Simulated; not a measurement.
**GaSb3: energies, forces and stress near the listed structure**

A set of self-consistent runs on GaSb3 under moves of single atoms, swapped elements, distortions that keep the symmetry, to map its energy surface near the listed cell.

Method: DFT PBE, scalar-relativistic, plane waves, PAW.

### Step 1. The starting structure

It takes space group Fm-3m (No. 225, cubic). The conventional cell has a = 7.461 Å, b = 7.461 Å, c = 7.461 Å, α = 90.00°, β = 90.00°, γ = 90.00°. Ga (site symmetry m-3m) has 8 Sb at 3.23 Å as nearest neighbours. Sb (site symmetry -43m) is surrounded by 4 Ga at 3.23 Å and 4 Sb at 3.23 Å. Around Sb (site symmetry m-3m) lie 8 Sb at 3.23 Å.

Coordinates:

```xyz
4
Lattice="0.0000 3.7306 3.7306 3.7306 0.0000 3.7306 3.7306 3.7306 0.0000" Properties=species:S:1:pos:R:3 pbc="T T T"
Ga    0.0000    0.0000    0.0000
Sb    1.8653    1.8653    1.8653
Sb    5.5959    5.5959    5.5959
Sb    3.7306    3.7306    3.7306
```

The structure comes from the Materials Project (structure only).

### Step 2. One element swapped, cell strained: Sb → As, first probe

Against the listed cell: As takes all sites of Sb, and lengths are scaled by 0.933 as a first guess of the size; strain xx, yy, zz, yz, xz, xy = -1.3, -1.3, -1.3, +0.0, +0.0, +0.0 %.

input.yaml reads:

```yaml
crystal:
  lattice:
    - [0.0, 3.4367953476, 3.4367953476]
    - [3.4367953476, 0.0, 3.4367953476]
    - [3.4367953476, 3.4367953476, 0.0]
  atoms:
    - { symbol: Ga, position: [0.0, 0.0, 0.0] }
    - { symbol: As, position: [0.25, 0.25, 0.25] }
    - { symbol: As, position: [0.75, 0.75, 0.75] }
    - { symbol: As, position: [0.5, 0.5, 0.5] }
basis:
  ecutwfc: 420
kpoints:
  mp_grid: { grid: [4, 4, 4] }
hamiltonian:
  xc: pbe
scf:
  occupations: { method: gaussian, width: 0.1 }
output:
  forces: true
  stress: true
  eigenvalues: true
```

Standard output, cut to the lines that bear on the results:

```text
[...]
SCF converged after 7 iterations
Free energy (F): -18349.792269 eV
[...]
E sigma→0 (E₀):  -18349.771012 eV
Entropy (-TS):   -0.042515 eV (-10.629 meV/atom)
Fermi energy:    10.732245 eV
[...]
--- Forces (eV/Å), atoms counted from 1 ---
  atom   1  Ga    -0.00000000     0.00000000    -0.00000000
  atom   2  As     0.00000000     0.00000000     0.00000000
  atom   3  As     0.00000000     0.00000000    -0.00000000
  atom   4  As     0.00000000    -0.00000000     0.00000000
[...]
--- Stress (GPa, compression-positive) ---
       -5.404747      -0.000000      -0.000000
       -0.000000      -5.404747       0.000000
       -0.000000      -0.000000      -5.404747
  P = ⅓ Tr σ = -5.4047 GPa (-54.047 kbar)
--- Band table (eV; the first three rows and the last of 8) ---
[...]
```

It took 1.7 s on 1 thread of an Arm CPU, shared host; peak memory 0.38 GiB.

### Step 3. One element swapped, cell strained: Sb → As

input.yaml, as its differences from that of step 2:

```diff
@@ -13,3 +13,3 @@
 kpoints:
-  mp_grid: { grid: [4, 4, 4] }
+  mp_grid: { grid: [10, 10, 10] }
 hamiltonian:
@@ -22 +22,2 @@
   eigenvalues: true
+  populations: true
```

Standard output, cut to the lines that bear on the results:

```text
Warning: RAYON_NUM_THREADS=1 ignored (pool sized by the plan → 1); use --threads N
[...]
Pseudopotentials: kind: paw
Pseudopotential: Ga, paw, valence charge 13, recommended cutoff 420 eV (normal), Ga.paw
Pseudopotential: As, paw, valence charge 15, recommended cutoff 420 eV (normal), As.paw
Functional definition: PBE
[...]
Crystal: 4 atoms, lattice volume = 81.188 Å³
Basis set: ecut = 420 eV, 1591 PW (Γ), exchange–correlation on 72×72×72 points (8 copies of the dense FFT grid, shifted against one another)
Bands: 35, of which v1, the nominal top of the filled ones, is band 29 counted from 1 (28 counted from 0)
Symmetry: 48 space group operations
Space group: Fm-3m (ITA 225), of the structure as read, at distance tolerance 4.3e-5 Å
k-points: 47 of 1000
[...]
SCF iter   1: F=—  HF=-18350.082367 eV  |F-HF|=—  |Δ(HF+E_count)|=         —  Δρ=1.16e-3  dr2=1.20e-3  ethr=1.77e-3  ⟨swp⟩=6.6  Hψ=6326  notcnv=0
[...]
SCF converged after 6 iterations
Free energy (F): -18350.081635 eV
[...]
E sigma→0 (E₀):  -18350.075810 eV
Entropy (-TS):   -0.011651 eV (-2.913 meV/atom)
Fermi energy:    10.743231 eV
[...]
--- Forces (eV/Å), atoms counted from 1 ---
  atom   1  Ga    -0.00000000     0.00000000    -0.00000000
  atom   2  As     0.00000000     0.00000000     0.00000000
  atom   3  As     0.00000000     0.00000000     0.00000000
  atom   4  As     0.00000000    -0.00000000     0.00000000
[...]
--- Stress (GPa, compression-positive) ---
       -4.047939      -0.000000      -0.000000
       -0.000000      -4.047939       0.000000
        0.000000      -0.000000      -4.047939
  P = ⅓ Tr σ = -4.0479 GPa (-40.479 kbar)
--- Band table (eV; the first three rows and the last of 47) ---
[...]
--- Löwdin populations: 4 sites ---
  site symbol       q [e]
     0     Ga     13.1860
     1     As     14.9065
     2     As     14.9065
     3     As     14.8428
  spilling = 0.002729 (of n_electrons = 58.000000)
```

It took 8.8 s on 1 thread of an Arm CPU, shared host; peak memory 0.45 GiB.

By site:

```
atom  Löwdin electrons
 Ga1             13.19
 As2             14.91
 As3             14.91
 As4             14.84
```

The Löwdin counts miss 0.16 of the 58 electrons, which the atomic orbitals do not span, so they are no charges.

### Step 4. One element swapped, cell strained: Sb → N, first probe

What differs from the listed cell: N takes all sites of Sb, and lengths are scaled by 0.773 as a first guess of the size; strain xx, yy, zz, yz, xz, xy = +1.5, +1.5, +1.5, +0.0, +0.0, +0.0 %.

input.yaml reads:

```yaml
crystal:
  lattice:
    - [0.0, 2.9253496268, 2.9253496268]
    - [2.9253496268, 0.0, 2.9253496268]
    - [2.9253496268, 2.9253496268, 0.0]
  atoms:
    - { symbol: Ga, position: [0.0, 0.0, 0.0] }
    - { symbol: "N", position: [0.25, 0.25, 0.25] }
    - { symbol: "N", position: [0.75, 0.75, 0.75] }
    - { symbol: "N", position: [0.5, 0.5, 0.5] }
basis:
  ecutwfc: 420
kpoints:
  mp_grid: { grid: [6, 6, 6] }
hamiltonian:
  xc: pbe
scf:
  occupations: { method: gaussian, width: 0.1 }
output:
  forces: true
  stress: true
  eigenvalues: true
```

Standard output, cut to the lines that bear on the results:

```text
Warning: RAYON_NUM_THREADS=1 ignored (pool sized by the plan → 1); use --threads N
[...]
[... 2 set-up lines as earlier in the session ...]
Pseudopotential: N, paw, valence charge 5, recommended cutoff 420 eV (normal), N.paw
[... 1 set-up line as earlier in the session ...]
[...]
Crystal: 4 atoms, lattice volume = 50.068 Å³
Basis set: ecut = 420 eV, 941 PW (Γ), exchange–correlation on 60×60×60 points (8 copies of the dense FFT grid, shifted against one another)
Bands: 18, of which v1, the nominal top of the filled ones, is band 14 counted from 1 (13 counted from 0)
[... 1 set-up line as earlier in the session ...]
Space group: Fm-3m (ITA 225), of the structure as read, at distance tolerance 3.7e-5 Å
k-points: 16 of 216
[...]
SCF iter   1: F=—  HF=-4922.815251 eV  |F-HF|=—  |Δ(HF+E_count)|=         —  Δρ=4.33e-3  dr2=1.17e-2  ethr=1.77e-3  ⟨swp⟩=5.4  Hψ=2728  notcnv=0
[...]
SCF iter   6: F=-4922.814688 eV  HF=-4922.814688 eV  |F-HF|=7.74e-9  |Δ(HF+E_count)|=   3.47e-7  Δρ=5.50e-6  dr2=1.33e-8  ethr=3.57e-10  ⟨swp⟩=6.6  Hψ=1325  notcnv=0
[...]
SCF converged after 6 iterations
Free energy (F): -4922.814688 eV
[...]
E sigma→0 (E₀):  -4922.804089 eV
Entropy (-TS):   -0.021198 eV (-5.300 meV/atom)
Fermi energy:    5.545538 eV
[...]
--- Forces (eV/Å), atoms counted from 1 ---
  atom   1  Ga    -0.00000000    -0.00000000     0.00000000
  atom   2  N      0.00000000    -0.00000000     0.00000000
  atom   3  N      0.00000000    -0.00000000    -0.00000000
  atom   4  N      0.00000000    -0.00000000    -0.00000000
[...]
--- Stress (GPa, compression-positive) ---
      -26.809325       0.000000       0.000000
        0.000000     -26.809325       0.000000
        0.000000      -0.000000     -26.809325
  P = ⅓ Tr σ = -26.8093 GPa (-268.093 kbar)
--- Band table (eV; the first three rows and the last of 16) ---
[... band rows left out ...]
[...]
```

Run time: 1.2 s. Hardware: 1 thread of an Arm CPU, shared host; peak memory 0.34 GiB.

### Step 5. One element swapped, cell strained: Sb → N

input.yaml, as its differences from that of step 4:

```diff
@@ -13,3 +13,3 @@
 kpoints:
-  mp_grid: { grid: [6, 6, 6] }
+  mp_grid: { grid: [12, 12, 12] }
 hamiltonian:
```

Standard output, cut to the lines that bear on the results:

```text
Warning: RAYON_NUM_THREADS=1 ignored (pool sized by the plan → 1); use --threads N
[...]
[... 4 set-up lines as earlier in the session ...]
[...]
Crystal: 4 atoms, lattice volume = 50.068 Å³
Basis set: ecut = 420 eV, 941 PW (Γ), exchange–correlation on 60×60×60 points (8 copies of the dense FFT grid, shifted against one another)
Bands: 18, of which v1, the nominal top of the filled ones, is band 14 counted from 1 (13 counted from 0)
[... 2 set-up lines as earlier in the session ...]
k-points: 72 of 1728
[...]
SCF iter   1: F=—  HF=-4922.823485 eV  |F-HF|=—  |Δ(HF+E_count)|=         —  Δρ=5.96e-3  dr2=2.44e-2  ethr=1.77e-3  ⟨swp⟩=5.5  Hψ=12495  notcnv=0
[...]
SCF iter   6: F=-4922.822100 eV  HF=-4922.822100 eV  |F-HF|=1.96e-8  |Δ(HF+E_count)|=   4.42e-7  Δρ=7.26e-6  dr2=2.51e-8  ethr=3.57e-10  ⟨swp⟩=6.8  Hψ=5922  notcnv=0
[...]
SCF converged after 6 iterations
Free energy (F): -4922.822100 eV
[...]
E sigma→0 (E₀):  -4922.813012 eV
Entropy (-TS):   -0.018177 eV (-4.544 meV/atom)
Fermi energy:    5.600739 eV
[...]
--- Forces (eV/Å), atoms counted from 1 ---
  atom   1  Ga    -0.00000000     0.00000000    -0.00000000
  atom   2  N     -0.00000000    -0.00000000     0.00000000
  atom   3  N      0.00000000     0.00000000     0.00000000
  atom   4  N      0.00000000    -0.00000000    -0.00000000
[...]
--- Stress (GPa, compression-positive) ---
      -26.989241       0.000000       0.000000
        0.000000     -26.989241      -0.000000
        0.000000      -0.000000     -26.989241
  P = ⅓ Tr σ = -26.9892 GPa (-269.892 kbar)
--- Band table (eV; the first three rows and the last of 72) ---
[... band rows left out ...]
[...]
```

Run time: 3.7 s. Hardware: 1 thread of an Arm CPU, shared host; peak memory 0.4 GiB.

### Step 6. One atom moved

Against the listed cell: atom 4 (Sb) moved by 0.15 Å.

input.yaml reads:

```yaml
crystal:
  lattice:
    - [0.0, 3.730595, 3.730595]
    - [3.730595, 0.0, 3.730595]
    - [3.730595, 3.730595, 0.0]
  atoms:
    - { symbol: Ga, position: [0.0, 0.0, 0.0] }
    - { symbol: Sb, position: [0.25, 0.25, 0.25] }
    - { symbol: Sb, position: [0.75, 0.75, 0.75] }
    - { symbol: Sb, position: [0.5201040317, 0.4798959683, 0.5201040317] }
basis:
  ecutwfc: 420
kpoints:
  mp_grid: { grid: [8, 8, 8] }
hamiltonian:
  xc: pbe
scf:
  occupations: { method: gaussian, width: 0.1 }
output:
  forces: true
  stress: true
  eigenvalues: true
  populations: true
```

Standard output, cut to the lines that bear on the results:

```text
Warning: RAYON_NUM_THREADS=1 ignored (pool sized by the plan → 1); use --threads N
[...]
[... 2 set-up lines as earlier in the session ...]
Pseudopotential: Sb, paw, valence charge 15, recommended cutoff 420 eV (normal), Sb.paw
[... 1 set-up line as earlier in the session ...]
[...]
Crystal: 4 atoms, lattice volume = 103.840 Å³
Basis set: ecut = 420 eV, 2085 PW (Γ), exchange–correlation on 72×72×72 points (8 copies of the dense FFT grid, shifted against one another)
Bands: 35, of which v1, the nominal top of the filled ones, is band 29 counted from 1 (28 counted from 0)
Symmetry: 8 space group operations
Space group: I4mm (ITA 107), of the structure as read, at distance tolerance 4.7e-5 Å
k-points: 59 of 512 (time reversal used)
[...]
SCF converged after 7 iterations
Free energy (F): -23235.675207 eV
[...]
E sigma→0 (E₀):  -23235.668852 eV
Entropy (-TS):   -0.012709 eV (-3.177 meV/atom)
Fermi energy:    10.723876 eV
[...]
--- Forces (eV/Å), atoms counted from 1 ---
  atom   1  Ga     0.00000000     0.15087302     0.00000000
  atom   2  Sb    -0.00000000     0.10056752     0.00000000
  atom   3  Sb    -0.00000000     0.10056752    -0.00000000
  atom   4  Sb     0.00000000    -0.35200619     0.00000000
[...]
--- Stress (GPa, compression-positive) ---
       -0.660083      -0.000000       0.000000
       -0.000000      -0.794780       0.000000
        0.000000       0.000000      -0.660083
  P = ⅓ Tr σ = -0.7050 GPa (-7.050 kbar)
--- Band table (eV; the first three rows and the last of 59) ---
[...]
--- Löwdin populations: 4 sites ---
  site symbol       q [e]
     0     Ga     13.4267
     1     Sb     14.8065
     2     Sb     14.8065
     3     Sb     14.7839
  spilling = 0.003041 (of n_electrons = 58.000000)
```

Wall time 25 s (1 thread of an Arm CPU, shared host); peak memory 0.48 GiB.

Site by site:

```
atom  Löwdin electrons
 Ga1             13.43
 Sb2             14.81
 Sb3             14.81
 Sb4             14.78
```

The Löwdin counts miss 0.18 of the 58 electrons, which the atomic orbitals do not span, so they are no charges.

Sizes of the forces (eV/Å): Ga1 0.15, Sb2 0.10, Sb3 0.10, Sb4 0.35.

### Step 7. A single atom displaced

What differs from the listed cell: atom 1 (Ga) moved by 0.38 Å.

input.yaml, as its differences from that of step 6:

```diff
@@ -6,6 +6,6 @@
   atoms:
-    - { symbol: Ga, position: [0.0, 0.0, 0.0] }
+    - { symbol: Ga, position: [0.0502600792, 0.0502600792, -0.0502600792] }
     - { symbol: Sb, position: [0.25, 0.25, 0.25] }
     - { symbol: Sb, position: [0.75, 0.75, 0.75] }
-    - { symbol: Sb, position: [0.5201040317, 0.4798959683, 0.5201040317] }
+    - { symbol: Sb, position: [0.5, 0.5, 0.5] }
 basis:
```

Standard output, cut to the lines that bear on the results:

```text
Warning: RAYON_NUM_THREADS=1 ignored (pool sized by the plan → 1); use --threads N
[...]
[... 4 set-up lines as earlier in the session ...]
[...]
Crystal: 4 atoms, lattice volume = 103.840 Å³
Basis set: ecut = 420 eV, 2085 PW (Γ), exchange–correlation on 72×72×72 points (8 copies of the dense FFT grid, shifted against one another)
Bands: 35, of which v1, the nominal top of the filled ones, is band 29 counted from 1 (28 counted from 0)
[... 2 set-up lines as earlier in the session ...]
k-points: 59 of 512 (time reversal used)
[...]
SCF converged after 7 iterations
Free energy (F): -23235.611518 eV
[...]
E sigma→0 (E₀):  -23235.605432 eV
Entropy (-TS):   -0.012172 eV (-3.043 meV/atom)
Fermi energy:    10.711757 eV
[...]
--- Forces (eV/Å), atoms counted from 1 ---
  atom   1  Ga     0.00000000     0.00000000    -0.46195097
  atom   2  Sb     0.00000000    -0.00000000     0.03285357
  atom   3  Sb     0.00000000     0.00000000     0.03285357
  atom   4  Sb    -0.00000000     0.00000000     0.39623507
[...]
--- Stress (GPa, compression-positive) ---
       -0.020408       0.000000       0.000000
        0.000000      -0.020408      -0.000000
        0.000000       0.000000      -0.190707
  P = ⅓ Tr σ = -0.0772 GPa (-0.772 kbar)
--- Band table (eV; the first three rows and the last of 59) ---
[...]
--- Löwdin populations: 4 sites ---
  site symbol       q [e]
     0     Ga     13.4226
     1     Sb     14.8078
     2     Sb     14.8078
     3     Sb     14.7823
  spilling = 0.003097 (of n_electrons = 58.000000)
```

Run time: 24 s. Hardware: 1 thread of an Arm CPU, shared host; peak memory 0.47 GiB.

By site:

```
atom  Löwdin electrons
 Ga1             13.42
 Sb2             14.81
 Sb3             14.81
 Sb4             14.78
```

The Löwdin counts miss 0.18 of the 58 electrons, which the atomic orbitals do not span, so they are no charges.

### Step 8. A change within the space group

The change: strain xx, yy, zz, yz, xz, xy = +0.9, +0.9, +0.9, +0.0, +0.0, +0.0 %.

input.yaml reads:

```yaml
crystal:
  lattice:
    - [0.0, 3.7647299442, 3.7647299442]
    - [3.7647299442, 0.0, 3.7647299442]
    - [3.7647299442, 3.7647299442, 0.0]
  atoms:
    - { symbol: Ga, position: [0.0, 0.0, 0.0] }
    - { symbol: Sb, position: [0.25, 0.25, 0.25] }
    - { symbol: Sb, position: [0.75, 0.75, 0.75] }
    - { symbol: Sb, position: [0.5, 0.5, 0.5] }
basis:
  ecutwfc: 420
kpoints:
  mp_grid: { grid: [10, 10, 10] }
hamiltonian:
  xc: pbe
scf:
  occupations: { method: gaussian, width: 0.1 }
output:
  forces: true
  stress: true
  eigenvalues: true
```

Standard output, cut to the lines that bear on the results:

```text
Warning: RAYON_NUM_THREADS=1 ignored (pool sized by the plan → 1); use --threads N
[...]
[... 4 set-up lines as earlier in the session ...]
[...]
Crystal: 4 atoms, lattice volume = 106.716 Å³
Basis set: ecut = 420 eV, 2085 PW (Γ), exchange–correlation on 72×72×72 points (8 copies of the dense FFT grid, shifted against one another)
Bands: 35, of which v1, the nominal top of the filled ones, is band 29 counted from 1 (28 counted from 0)
[... 1 set-up line as earlier in the session ...]
Space group: Fm-3m (ITA 225), of the structure as read, at distance tolerance 4.7e-5 Å
k-points: 47 of 1000
[...]
SCF iter   1: F=—  HF=-23235.673460 eV  |F-HF|=—  |Δ(HF+E_count)|=         —  Δρ=1.42e-3  dr2=2.74e-3  ethr=1.77e-3  ⟨swp⟩=9.3  Hψ=7151  notcnv=0
[...]
SCF iter   7: F=-23235.670930 eV  HF=-23235.670930 eV  |F-HF|=1.16e-8  |Δ(HF+E_count)|=   2.08e-7  Δρ=4.37e-6  dr2=1.46e-8  ethr=1.72e-10  ⟨swp⟩=6.5  Hψ=7407  notcnv=0
[...]
SCF converged after 7 iterations
Free energy (F): -23235.670930 eV
[...]
E sigma→0 (E₀):  -23235.665076 eV
Entropy (-TS):   -0.011708 eV (-2.927 meV/atom)
Fermi energy:    10.254424 eV
[...]
--- Forces (eV/Å), atoms counted from 1 ---
  atom   1  Ga    -0.00000000     0.00000000     0.00000000
  atom   2  Sb    -0.00000000     0.00000000     0.00000000
  atom   3  Sb     0.00000000     0.00000000     0.00000000
  atom   4  Sb     0.00000000     0.00000000    -0.00000000
[...]
--- Stress (GPa, compression-positive) ---
       -1.997457       0.000000      -0.000000
        0.000000      -1.997457       0.000000
       -0.000000       0.000000      -1.997457
  P = ⅓ Tr σ = -1.9975 GPa (-19.975 kbar)
--- Band table (eV; the first three rows and the last of 47) ---
[...]
```

Run time: 9 s. Hardware: 1 thread of an Arm CPU, shared host; peak memory 0.48 GiB.

### Step 9. Summary of results

| step | case | energy (meV/atom) | pressure (GPa) | largest force (eV/Å) | gap on the mesh (eV) |
| --- | --- | --- | --- | --- | --- |
| 3 | one element swapped, cell strained: Sb → As | n/a | -4.0 | 0.00 | 0.00 |
| 5 | one element swapped, cell strained: Sb → N | n/a | -27.0 | 0.00 | 0.00 |
| 6 | one atom moved | +0.0 | -0.7 | 0.35 | 0.00 |
| 7 | a single atom displaced | +15.9 | -0.1 | 0.46 | 0.00 |
| 8 | a change within the space group | +0.9* | -2.0 | 0.00 | 0.00 |

Energies are counted from step 6, with the smearing taken to zero; a star marks another k mesh, which can shift energies by itself, so starred rows don't rank against the others. Other atoms or functionals have another zero of energy (n/a). A gap of 0.00 means none on the mesh at this level.

Among the distorted cells of the listed formula and level the largest force, 0.46 eV/Å, acts on Ga1 in step 7. The distorted cells of the listed formula and level show no gap on the mesh. The runs treat Sb without spin-orbit coupling. The final runs have no spin polarisation, so no magnetic state was tried and one may lie lower.
